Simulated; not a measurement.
# Mo2Ru: one candidate of a structure search, part 4 of 4

The task: take a trial cell of Mo2Ru to zero force and stress.

DFT PBE, scalar-relativistic, plane waves, PAW. The steps go on from the part before.

### 5 Final relaxation

The end of the coarse run is made exact in the group found at a tolerance of 0.06 Å and reduced to its primitive cell.

File input.yaml:

```yaml
crystal:
  lattice:
    - [2.7550833789, 0.0, 0.0]
    - [-1.3775416895, 2.3859721957, 0.0]
    - [0.0, 0.0, 13.8884547151]
  atoms:
    - { symbol: Mo, position: [0.3333333333, 0.6666666667, 0.5] }
    - { symbol: Mo, position: [0.6666666667, 0.3333333333, 0.0] }
    - { symbol: Mo, position: [0.6666666667, 0.3333333333, 0.3221630164] }
    - { symbol: Mo, position: [0.6666666667, 0.3333333333, 0.6778369836] }
    - { symbol: Ru, position: [0.3333333333, 0.6666666667, 0.8380271082] }
    - { symbol: Ru, position: [0.3333333333, 0.6666666667, 0.1619728918] }
basis:
  ecutwfc: 420
kpoints:
  mp_grid: { grid: [18, 18, 4] }
hamiltonian:
  xc: pbe
scf:
  occupations: { method: gaussian, width: 0.1 }
output:
  forces: true
  stress: true
  eigenvalues: true
  write_density: true
  write_potential: true
  elf: true
  volumetric_format: npy
relax:
  adjacent_minimum: "off"
  f_tol: 0.01
  max_steps: 80
  cell: { stress_tol: 0.05 }
```

On the command line:

```sh
dft run input.yaml --threads 1 --pin off --max-ram 2560MiB --backend cpu --events-out ev --progress --plain --runs-dir out
```

The log of the run:

```text
Warning: RAYON_NUM_THREADS=1 ignored (pool sized by the plan → 1); use --threads N
Engine: dft, aarch64-unknown-linux-gnu
Pseudopotentials: kind: paw
Pseudopotential: Mo, paw, valence charge 14, recommended cutoff 420 eV (normal), Mo.paw
Pseudopotential: Ru, paw, valence charge 16, recommended cutoff 420 eV (normal), Ru.paw
Functional definition: PBE
  parameter kappa = 0.804
  parameter beta = 0.06672455060314922
  exchange = pbe_x(kappa = kappa, mu = beta*pi^2/3)
  correlation = pbe_c(beta = beta)
Crystal: 6 atoms, lattice volume = 91.296 Å³
Basis set: ecut = 420 eV, 1781 PW (Γ), exchange–correlation on 40×40×192 points (8 copies of the dense FFT grid, shifted against one another)
Bands: 53, of which v1, the nominal top of the filled ones, is band 44 counted from 1 (43 counted from 0)
Symmetry: 12 space group operations
Space group: P-6m2 (ITA 187), of the structure as read, at distance tolerance 4.5e-5 Å
k-points: 111 of 1296 (time reversal used)
Non-local potential: Mo, projectors of the file, l = 0: 3, l = 1: 2, l = 2: 2, l = 3: 1
Non-local potential: Ru, projectors of the file, l = 0: 3, l = 1: 2, l = 2: 2, l = 3: 1
PAW form: soft (Blöchl's): semilocal exchange-correlation on the pseudo side does not see the compensation charge
PAW one-centre angular grid: Mo, 590 points (default); XC on 64 Gauss nodes
PAW one-centre angular grid: Ru, 590 points (default); XC on 64 Gauss nodes
Initial density: superposition of atomic densities (neutral atoms: chi_scale 0, normalization atom), corrected by the library's trained network
Initial wavefunctions: pseudopotential atomic-orbital guess
Functional: x = pbe(κ = 0.804, μ = 0.2195149727645171), c = pbe(β = 0.06672455060314922)
SCF iter   1: F=—  HF=-31580.397409 eV  |F-HF|=—  |Δ(HF+E_count)|=         —  Δρ=1.19e-2  dr2=1.57e0  ethr=1.77e-3  ⟨swp⟩=4.7  Hψ=18254  notcnv=0
preconditioner: auto → Kerker (q_TF=auto, 2.712 Å⁻¹)  [metal: Δε(μ)=0.005 eV  Ē_g=4.220 eV  σ=0.100 eV  W_gap=0.03  n_scr=28 (ndim 8)  ℏωp=24.6 eV  f_vac=0.000  D(μ)=6.39/eV (n_scr^D=80)]
SCF iter   2: F=—  HF=-31580.376069 eV  |F-HF|=—  |Δ(HF+E_count)|=   2.13e-2  Δρ=6.45e-3  dr2=4.80e-1  ethr=1.77e-3  ⟨swp⟩=1.0  Hψ=6771  notcnv=0  defer=2
SCF iter   3: F=—  HF=-31580.365860 eV  |F-HF|=—  |Δ(HF+E_count)|=   1.02e-2  Δρ=9.35e-4  dr2=3.86e-3  ethr=5.45e-4  ⟨swp⟩=1.0  Hψ=5645  notcnv=0  defer=4
SCF iter   4: F=—  HF=-31580.365741 eV  |F-HF|=—  |Δ(HF+E_count)|=   1.19e-4  Δρ=1.95e-4  dr2=3.16e-5  ethr=4.39e-6  ⟨swp⟩=1.1  Hψ=5652  notcnv=0  defer=4
SCF iter   5: F=—  HF=-31580.365764 eV  |F-HF|=—  |Δ(HF+E_count)|=   2.28e-5  Δρ=6.50e-5  dr2=8.76e-6  ethr=3.59e-8  ⟨swp⟩=2.0  Hψ=10654  notcnv=0  defer=4
SCF iter   6: F=—  HF=-31580.365764 eV  |F-HF|=—  |Δ(HF+E_count)|=   4.09e-7  Δρ=1.74e-5  dr2=5.69e-7  ethr=9.96e-9  ⟨swp⟩=1.9  Hψ=6521  notcnv=0  defer=4
SCF iter   7: F=-31580.365764 eV  HF=-31580.365764 eV  |F-HF|=2.20e-8  |Δ(HF+E_count)|=   2.91e-8  Δρ=3.67e-6  dr2=2.76e-8  ethr=1.14e-10  ⟨swp⟩=10.3  Hψ=35263  notcnv=0
SCF 1 converged in 7 iterations: F = -31580.365764 eV  dr2 = 2.76e-8
relax step   1: F+E_penalty+E_count = -31580.36576382 eV  Δ(F+E_penalty+E_count) = +0.000e0 eV  max|allowed force component| = 1.074e-1 eV/Å  Δτ_max = 0.0000 Å  P = +0.206 GPa  Ω = 91.296 Å³  (7 SCF iters, dr2 threshold 1.00e-7 eV, accepted)
Crystal: 6 atoms, lattice volume = 91.531 Å³
Basis set: ecut = 420 eV, 1809 PW (Γ), exchange–correlation on 40×40×192 points (8 copies of the dense FFT grid, shifted against one another)
Initial density: handed on by an earlier stage of this run
Initial wavefunctions: those handed on with the density
iter 1 solved again at ethr=8.24e-5 eV; its pass at ethr=3.10e-3 eV (dr2=7.26e-2 eV) is discarded
SCF iter   1: F=—  HF=-31580.370075 eV  |F-HF|=—  |Δ(HF+E_count)|=         —  Δρ=3.76e-3  dr2=7.65e-2  ethr=8.24e-5  ⟨swp⟩=1.0  Hψ=24719  notcnv=0
preconditioner: auto → Kerker (q_TF=auto, 2.710 Å⁻¹)  [metal: Δε(μ)=0.001 eV  Ē_g=4.235 eV  σ=0.100 eV  W_gap=0.01  n_scr=28 (ndim 8)  ℏωp=24.5 eV  f_vac=0.000  D(μ)=6.43/eV (n_scr^D=80)]
SCF iter   2: F=—  HF=-31580.368290 eV  |F-HF|=—  |Δ(HF+E_count)|=   1.78e-3  Δρ=2.03e-3  dr2=2.38e-2  ethr=8.24e-5  ⟨swp⟩=1.0  Hψ=5883  notcnv=0
SCF iter   3: F=—  HF=-31580.367434 eV  |F-HF|=—  |Δ(HF+E_count)|=   8.56e-4  Δρ=2.50e-4  dr2=2.28e-4  ethr=2.71e-5  ⟨swp⟩=1.0  Hψ=5883  notcnv=0
SCF iter   4: F=—  HF=-31580.367411 eV  |F-HF|=—  |Δ(HF+E_count)|=   2.33e-5  Δρ=5.44e-5  dr2=6.41e-6  ethr=2.59e-7  ⟨swp⟩=1.4  Hψ=6646  notcnv=0
iter 5 did not close the SCF: its close was put off for the readings that it lacked (scf_convergence_deferred on its scf_iter line)
SCF iter   5: F=-31580.367410 eV  HF=-31580.367410 eV  |F-HF|=8.89e-8  |Δ(HF+E_count)|=   2.76e-7  Δρ=1.54e-5  dr2=1.65e-7  ethr=7.29e-9  ⟨swp⟩=1.9  Hψ=8040  notcnv=0
SCF iter   6: F=-31580.367410 eV  HF=-31580.367410 eV  |F-HF|=4.29e-8  |Δ(HF+E_count)|=   2.78e-8  Δρ=3.73e-6  dr2=4.66e-8  ethr=1.88e-10  ⟨swp⟩=7.5  Hψ=37565  notcnv=0
the search or the solves at the SCF's close seem to have found levels that the self-consistency loop had missed (the run counts 2). By its estimate they hold under 1e-12 electrons; where the run keeps them, the occupations were computed again with them
SCF 2 converged in 6 iterations: F = -31580.367410 eV  dr2 = 4.66e-8
relax step   2: F+E_penalty+E_count = -31580.36741036 eV  Δ(F+E_penalty+E_count) = -1.647e-3 eV  max|allowed force component| = 1.167e-1 eV/Å  Δτ_max = 0.0177 Å  P = -0.374 GPa  Ω = 91.531 Å³  energy of the carried Pulay correction = -7.411e-5 eV  (6 SCF iters, dr2 threshold 6.00e-7 eV, accepted)
Crystal: 6 atoms, lattice volume = 91.330 Å³
Basis set: ecut = 420 eV, 1775 PW (Γ), exchange–correlation on 40×40×192 points (8 copies of the dense FFT grid, shifted against one another)
iter 1 solved again at ethr=6.93e-5 eV; its pass at ethr=3.10e-3 eV (dr2=6.10e-2 eV) is discarded
SCF iter   1: F=—  HF=-31580.373740 eV  |F-HF|=—  |Δ(HF+E_count)|=         —  Δρ=2.62e-3  dr2=6.01e-2  ethr=6.93e-5  ⟨swp⟩=1.0  Hψ=22664  notcnv=0
preconditioner: auto → Kerker (q_TF=auto, 2.711 Å⁻¹)  [metal: Δε(μ)=0.004 eV  Ē_g=4.235 eV  σ=0.100 eV  W_gap=0.02  n_scr=28 (ndim 8)  ℏωp=24.6 eV  f_vac=0.000  D(μ)=6.37/eV (n_scr^D=80)]
SCF iter   2: F=—  HF=-31580.372875 eV  |F-HF|=—  |Δ(HF+E_count)|=   8.65e-4  Δρ=1.40e-3  dr2=1.86e-2  ethr=6.83e-5  ⟨swp⟩=1.0  Hψ=5883  notcnv=0
SCF iter   3: F=—  HF=-31580.372424 eV  |F-HF|=—  |Δ(HF+E_count)|=   4.51e-4  Δρ=1.82e-4  dr2=1.79e-4  ethr=2.12e-5  ⟨swp⟩=1.0  Hψ=5883  notcnv=0
SCF iter   4: F=—  HF=-31580.372414 eV  |F-HF|=—  |Δ(HF+E_count)|=   9.01e-6  Δρ=3.70e-5  dr2=4.95e-6  ethr=2.04e-7  ⟨swp⟩=1.3  Hψ=6449  notcnv=0
iter 5 did not close the SCF: its close was put off for the readings that it lacked (scf_convergence_deferred on its scf_iter line)
SCF iter   5: F=-31580.372414 eV  HF=-31580.372414 eV  |F-HF|=1.01e-7  |Δ(HF+E_count)|=   2.40e-7  Δρ=1.26e-5  dr2=1.52e-7  ethr=5.62e-9  ⟨swp⟩=1.9  Hψ=6627  notcnv=0
SCF iter   6: F=-31580.372414 eV  HF=-31580.372414 eV  |F-HF|=3.67e-8  |Δ(HF+E_count)|=   2.68e-8  Δρ=4.26e-6  dr2=4.00e-8  ethr=1.73e-10  ⟨swp⟩=7.1  Hψ=37163  notcnv=0
the search or the solves at the SCF's close seem to have found levels that the self-consistency loop had missed (the run counts 3). By its estimate they hold under 1e-12 electrons; where the run keeps them, the occupations were computed again with them
SCF 3 converged in 6 iterations: F = -31580.372414 eV  dr2 = 4.00e-8
relax step   3: F+E_penalty+E_count = -31580.37241420 eV  Δ(F+E_penalty+E_count) = -5.004e-3 eV  max|allowed force component| = 2.578e-2 eV/Å  Δτ_max = 0.0133 Å  P = +0.077 GPa  Ω = 91.330 Å³  energy of the carried Pulay correction = -1.067e-5 eV  (6 SCF iters, dr2 threshold 6.00e-7 eV, accepted)
[... 12 lines left out ...]
relax step   4: F+E_penalty+E_count = -31580.37247833 eV  Δ(F+E_penalty+E_count) = -6.413e-5 eV  max|allowed force component| = 5.740e-3 eV/Å  Δτ_max = 0.0030 Å  P = -0.056 GPa  Ω = 91.390 Å³  energy of the carried Pulay correction = -2.948e-5 eV  (6 SCF iters, dr2 threshold 1.10e-7 eV, accepted)
[... 11 lines left out ...]
relax step   5: F+E_penalty+E_count = -31580.37249816 eV  Δ(F+E_penalty+E_count) = -1.983e-5 eV  max|allowed force component| = 6.786e-3 eV/Å  Δτ_max = 0.0009 Å  P = +0.107 GPa  Ω = 91.333 Å³  energy of the carried Pulay correction = -1.142e-5 eV  (6 SCF iters, dr2 threshold 3.43e-8 eV, accepted)
[... 12 lines left out ...]
relax step   6: F+E_penalty+E_count = -31580.37250184 eV  Δ(F+E_penalty+E_count) = -3.688e-6 eV  max|allowed force component| = 5.091e-4 eV/Å  Δτ_max = 0.0005 Å  P = -0.001 GPa  Ω = 91.368 Å³  energy of the carried Pulay correction = -2.255e-5 eV  (6 SCF iters, accepted)
Initial wavefunctions: pseudopotential atomic-orbital guess (no wavefunctions were taken with the density)
iter 1 solved again at ethr=8.55e-8 eV; its pass at ethr=3.10e-3 eV (dr2=7.53e-5 eV) is discarded
SCF iter   1: F=—  HF=-31580.372504 eV  |F-HF|=—  |Δ(HF+E_count)|=         —  Δρ=5.32e-5  dr2=9.28e-8  ethr=8.55e-8  ⟨swp⟩=3.0  Hψ=34516  notcnv=0
SCF iter   2: F=—  HF=-31580.372511 eV  |F-HF|=—  |Δ(HF+E_count)|=   6.20e-6  Δρ=2.70e-5  dr2=2.28e-8  ethr=1.05e-10  ⟨swp⟩=2.1  Hψ=8343  notcnv=0
SCF iter   3: F=—  HF=-31580.372512 eV  |F-HF|=—  |Δ(HF+E_count)|=   1.11e-6  Δρ=1.22e-6  dr2=3.80e-10  ethr=2.59e-11  ⟨swp⟩=2.2  Hψ=10742  notcnv=0
iter 4 did not close the SCF: its close was put off for the readings that it lacked (scf_convergence_deferred on its scf_iter line)
SCF iter   4: F=-31580.372512 eV  HF=-31580.372512 eV  |F-HF|=7.28e-12  |Δ(HF+E_count)|=   1.36e-9  Δρ=1.91e-7  dr2=7.05e-12  ethr=1.00e-12  ⟨swp⟩=1.0  Hψ=5883  notcnv=0
iter 5 did not close the SCF: its close was put off for the readings that it lacked (scf_convergence_deferred on its scf_iter line)
SCF iter   5: F=-31580.372512 eV  HF=-31580.372512 eV  |F-HF|=1.46e-11  |Δ(HF+E_count)|=  7.28e-12  Δρ=3.95e-8  dr2=3.28e-13  ethr=1.00e-12  ⟨swp⟩=1.0  Hψ=5883  notcnv=0
iter 6 did not close the SCF: its close was put off for the readings that it lacked (scf_convergence_deferred on its scf_iter line)
SCF iter   6: F=-31580.372512 eV  HF=-31580.372512 eV  |F-HF|=0.00e0  |Δ(HF+E_count)|=  7.28e-12  Δρ=5.36e-9  dr2=2.03e-14  ethr=1.00e-12  ⟨swp⟩=1.0  Hψ=5883  notcnv=0
iter 7 did not close the SCF: its close was put off for the readings that it lacked (scf_convergence_deferred on its scf_iter line)
SCF iter   7: F=-31580.372512 eV  HF=-31580.372512 eV  |F-HF|=7.28e-12  |Δ(HF+E_count)|=  7.28e-12  Δρ=1.30e-9  dr2=2.19e-15  ethr=1.00e-12  ⟨swp⟩=1.0  Hψ=5883  notcnv=0
SCF iter   8: F=-31580.372512 eV  HF=-31580.372512 eV  |F-HF|=0.00e0  |Δ(HF+E_count)|=  3.64e-12  Δρ=2.64e-10  dr2=5.93e-17  ethr=1.00e-12  ⟨swp⟩=2.0  Hψ=16816  notcnv=0
SCF 7 converged in 8 iterations: F = -31580.372512 eV  dr2 = 5.93e-17
relax step   7: F+E_penalty+E_count = -31580.37251168 eV  Δ(F+E_penalty+E_count) = -9.841e-6 eV  max|allowed force component| = 4.844e-4 eV/Å  Δτ_max = 0.0000 Å  P = -0.001 GPa  Ω = 91.368 Å³  stress off target by 4.08e-3 GPa  SCF on the basis re-selected at this cell (its energy is not comparable with the rows above)  (8 SCF iters)
basis re-selected at this cell: Δ(F+E_penalty+E_count) = -9.841e-6 eV, ΔP = -0.000 GPa vs the last step (what re-selecting the basis moved, of the pressure what is left beyond the Pulay correction that the steps carried, after the strain that the cell walked since its last selection, with what the two solves' SCF thresholds leave and, on support functions, any second-order correction that the steps lacked; it is no measure of the basis error at this ecutwfc). This SCF's stress stands 4.08e-3 GPa from its target on what of the cell is left free (relax.cell.stress_tol is 5.00e-2 GPa) and its largest allowed force component is 4.84e-4 eV/Å (relax.f_tol is 1.00e-2 eV/Å): within both
SCF converged after 8 iterations
Free energy (F): -31580.372512 eV
Harris-Foulkes:  -31580.372512 eV  (|F-HF|=0.00e0)
Internal energy: -31580.341318 eV  (E = F + TS)
E sigma→0 (E₀):  -31580.356915 eV
Entropy (-TS):   -0.031193 eV (-5.199 meV/atom)
Fermi energy:    21.029365 eV
--- Per-component energies (eV) ---
  E_band       = -371.216637
  E_kinetic    = 2792.650932
  E_local      = -6297.906789  (includes V_loc(G=0)·N_el)
  E_nonlocal   = 1258.474235
  E_hartree    = 2144.681840
  E_xc         = -1114.626947
  E_vxc        = -1393.924683  (∫ρ·V_xc dr)
  E_paw        = -19726.936682  (= ΣΔE_a)
  E_vpaw       = -1019.873821  (= ΣTr[D̂ρ^β])
  E_aug_tail   = -0.000193  (compensation charges beyond the density's cutoff)
  E_ewald      = -10636.677716
  E_smearing   = -0.031193  (= −TS)
  E_closure    = 0.000000  (closes the sum)
  Σ components = -31580.372512   (vs F -31580.372512, Δ=0.00e0)
--- Forces (eV/Å), atoms counted from 1 ---
  atom   1  Mo    -0.00000000    -0.00000000     0.00000000
  atom   2  Mo     0.00000000     0.00000000    -0.00000000
  atom   3  Mo     0.00000000     0.00000000    -0.00048443
  atom   4  Mo     0.00000000     0.00000000     0.00048443
  atom   5  Ru     0.00000000     0.00000000    -0.00025656
  atom   6  Ru     0.00000000     0.00000000     0.00025656
  max |Σ_I F_I| component: 4.83e-17 eV/Å
--- Stress (GPa, compression-positive) ---
       -0.003813      -0.000000      -0.000000
        0.000000      -0.003813      -0.000000
       -0.000000      -0.000000       0.004078
  P = ⅓ Tr σ = -0.0012 GPa (-0.012 kbar)
--- Band table (eV; the first three rows and the last of 111) ---
  k-point 0: bands = ["-51.4944", "-51.4942", "-39.8295", "-39.7474", "-39.7410", "-39.7146", "-21.4993", "-21.4811", "-21.1757", "-21.1757", "-21.1754", "-21.1754", "-14.2404", "-13.8808", "-13.8590", "-13.5309", "-13.1945", "-13.1945", "-13.1401", "-13.1401", "-13.1178", "-13.1178", "-13.1169", "-13.1169", "13.9560", "14.8885", "15.0992", "15.8658", "15.9972", "16.3214", "19.0059", "19.0059", "19.0603", "19.0958", "19.0958", "19.0963", "19.5056", "19.8027", "19.8027", "19.8872", "20.0794", "20.0794", "20.4127", "20.4489", "20.4489", "20.7593", "20.7593", "21.1473", "21.1473", "21.9002", "21.9002", "22.3451", "22.9964"]
  k-point 1: bands = ["-51.4944", "-51.4942", "-39.8295", "-39.7475", "-39.7409", "-39.7146", "-21.4993", "-21.4812", "-21.1757", "-21.1757", "-21.1754", "-21.1754", "-14.2400", "-13.8918", "-13.8479", "-13.5315", "-13.1945", "-13.1945", "-13.1401", "-13.1401", "-13.1177", "-13.1177", "-13.1170", "-13.1170", "14.0196", "14.5854", "15.4202", "15.8707", "15.9729", "16.2766", "18.9734", "19.0070", "19.0070", "19.0956", "19.0956", "19.2178", "19.4734", "19.5798", "19.8044", "19.8044", "20.0593", "20.0593", "20.4966", "20.4966", "20.7073", "20.7073", "20.8677", "21.2024", "21.2024", "21.8401", "21.8401", "22.1599", "23.0510"]
  k-point 2: bands = ["-51.4944", "-51.4942", "-39.8295", "-39.7475", "-39.7408", "-39.7146", "-21.4993", "-21.4811", "-21.1757", "-21.1757", "-21.1754", "-21.1754", "-14.2395", "-13.8988", "-13.8407", "-13.5321", "-13.1945", "-13.1945", "-13.1401", "-13.1401", "-13.1176", "-13.1176", "-13.1172", "-13.1172", "14.1392", "14.3535", "15.6612", "15.8685", "15.9219", "16.2188", "18.9395", "19.0081", "19.0081", "19.0953", "19.0953", "19.3150", "19.3814", "19.4310", "19.8063", "19.8063", "20.0409", "20.0409", "20.5903", "20.5903", "20.6114", "20.6114", "21.2609", "21.2609", "21.3319", "21.7747", "21.7747", "21.8382", "23.1078"]
  k-point 110: bands = ["-51.4024", "-51.4023", "-39.5790", "-39.5274", "-39.5274", "-39.5213", "-21.6067", "-21.6013", "-21.5963", "-21.5951", "-21.3853", "-21.3801", "-14.0969", "-14.0963", "-14.0818", "-13.9952", "-13.9936", "-13.9695", "-13.9689", "-13.9158", "-13.6822", "-13.6511", "-13.6178", "-13.5744", "16.6517", "17.0064", "17.3722", "17.4006", "17.6888", "17.7069", "17.8216", "17.8529", "18.1272", "18.2568", "18.3698", "18.7900", "18.8567", "19.2615", "19.6118", "19.6858", "19.6978", "19.8682", "20.9649", "21.0202", "21.2376", "21.2447", "22.9166", "23.0099", "23.0567", "23.0910", "23.7110", "23.7384", "23.9554"]
--- Relaxed structure (6 steps of the walk, 6 accepted, 1 SCFs on fresh bases) ---
  F+E_penalty+E_count = -31580.37251168 eV   max|allowed force component| = 4.844e-4 eV/Å   (the final SCF, on the basis selected at the relaxed cell)
  cell:  # Å, volume = 91.3678 Å³
    - [2.7649877142874173, 2.8971308249183843e-11, -1.417810056559653e-19]
    - [-1.3824938571687986, 2.3945496017102874, 7.089050282927075e-20]
    - [-7.147221356649886e-19, 1.2251906839095043e-32, 13.799900806923569]
  atoms:
    - { symbol: Mo, position: [0.33333333333333326, 0.6666666666666667, 0.5] }
    - { symbol: Mo, position: [0.6666666666666666, 0.3333333333333333, 2.602166559026231e-20] }
    - { symbol: Mo, position: [0.6666666666666666, 0.3333333333333333, 0.3216749015073459] }
    - { symbol: Mo, position: [0.6666666666666666, 0.3333333333333333, 0.6783250984926544] }
    - { symbol: Ru, position: [0.33333333333333326, 0.6666666666666667, 0.8379496078728867] }
    - { symbol: Ru, position: [0.33333333333333326, 0.6666666666666667, 0.16205039212711334] }
```

It took 6.2 min on 1 thread of Arm Neoverse V1, shared host; peak memory 0.63 GiB.

The steps of the relaxation:

| step | E - E(step 1) (eV/cell) | largest force component (eV/Å) | pressure (GPa) | volume (Å³) |
| --- | --- | --- | --- | --- |
| 1 | 0.0000 | 0.1074 | 0.21 | 91.30 |
| 2 | -0.0016 | 0.1167 | -0.37 | 91.53 |
| 3 | -0.0067 | 0.0258 | 0.08 | 91.33 |
| 4 | -0.0067 | 0.0057 | -0.06 | 91.39 |
| 5 | -0.0067 | 0.0068 | 0.11 | 91.33 |
| 6 | -0.0067 | 0.0005 | 0.00 | 91.37 |
| 7 | -0.0067 | 0.0005 | 0.00 | 91.37 |

Step 1 is the start. Step 7 repeats the geometry before it on a plane-wave basis chosen anew for that cell, so its energy need not be comparable with the rows above.

|  | before | after | change |
| --- | --- | --- | --- |
| a (Å) | 2.755 | 2.765 | +0.4 % |
| b (Å) | 2.755 | 2.765 | +0.4 % |
| c (Å) | 13.888 | 13.800 | -0.6 % |
| volume (Å³/atom) | 15.22 | 15.23 | +0.1 % |
| shortest distance (Å) | 2.735 | 2.720 | -0.5 % |
| space group (0.01 Å) | P-6m2 | P-6m2 | same |

Forces and stress were held to the start's 12 operations: a distortion of lower symmetry was not tested.

Density in a lattice plane of the grid's cell (edges 2.76 and 13.80 Å, at 0.667 of the third edge), which holds Mo and Ru.

Values in e/Å³, 12 rows by 6 columns:
```
0.30 0.44 0.55 0.44 0.31 0.26
0.94 6.57 9.89 6.69 1.07 0.36
0.32 0.38 0.42 0.38 0.32 0.30
0.89 0.38 0.31 0.39 0.99 1.64
0.25 0.33 0.42 0.33 0.25 0.23
0.94 5.12 6.51 5.27 1.04 0.37
0.25 0.33 0.42 0.33 0.25 0.23
0.89 0.38 0.31 0.39 0.99 1.64
0.32 0.38 0.42 0.38 0.32 0.30
0.94 6.57 9.89 6.69 1.07 0.36
0.30 0.44 0.55 0.44 0.31 0.26
0.96 0.39 0.31 0.40 1.06 1.79
```
Columns run along the first of these edges and rows up along the second, over one cell in 6 and 12 even steps from the bottom left corner. Atoms in the plane (fractional): Mo at (0.33, 0.50), Ru at (0.33, 0.84), Ru at (0.33, 0.16).

ELF in the same plane.

Ten even steps from '0' (0.19) to '9' (0.73):
```
024200
123212
283821
178712
121210
213124
114113
133310
059502
393931
059502
133310
114113
213124
121210
178712
283821
123212
024200
312136
```
Columns run along the first of these edges and rows up along the second, over one cell in 6 and 20 even steps from the bottom left corner. Atoms in the plane (fractional): Mo at (0.33, 0.50), Ru at (0.33, 0.84), Ru at (0.33, 0.16).

Both are smooth fields of the valence electrons: close to the nuclei they are not physical.

Maxima of ELF outside the ion cores: 0.53 between the atoms, 1.7 Å from Mo.

### 6 Summary of results

This closing draws on all 4 parts. Changes of volume or cell count from the first structure of part 1.

| quantity | value |
| --- | --- |
| symmetry at the end (tolerance 0.05 Å) | space group P-6m2 (No. 187) |
| conventional cell | a = 2.765 Å, b = 2.765 Å, c = 13.800 Å, α = 90.00°, β = 90.00°, γ = 120.00° |
| volume | 15.23 Å³/atom |
| energy over the elements | +0.19 eV/atom |
| gap on the mesh | none (metal) |

In words: The space group P-6m2 (No. 187) is kept, and the volume per atom shrinks by 7.4 % from the first guess. The formation energy is positive, so the separate elements lie lower. No finished test with a distortion of lower symmetry is shown, so the end may be a saddle point. Other magnetic orders were not searched.
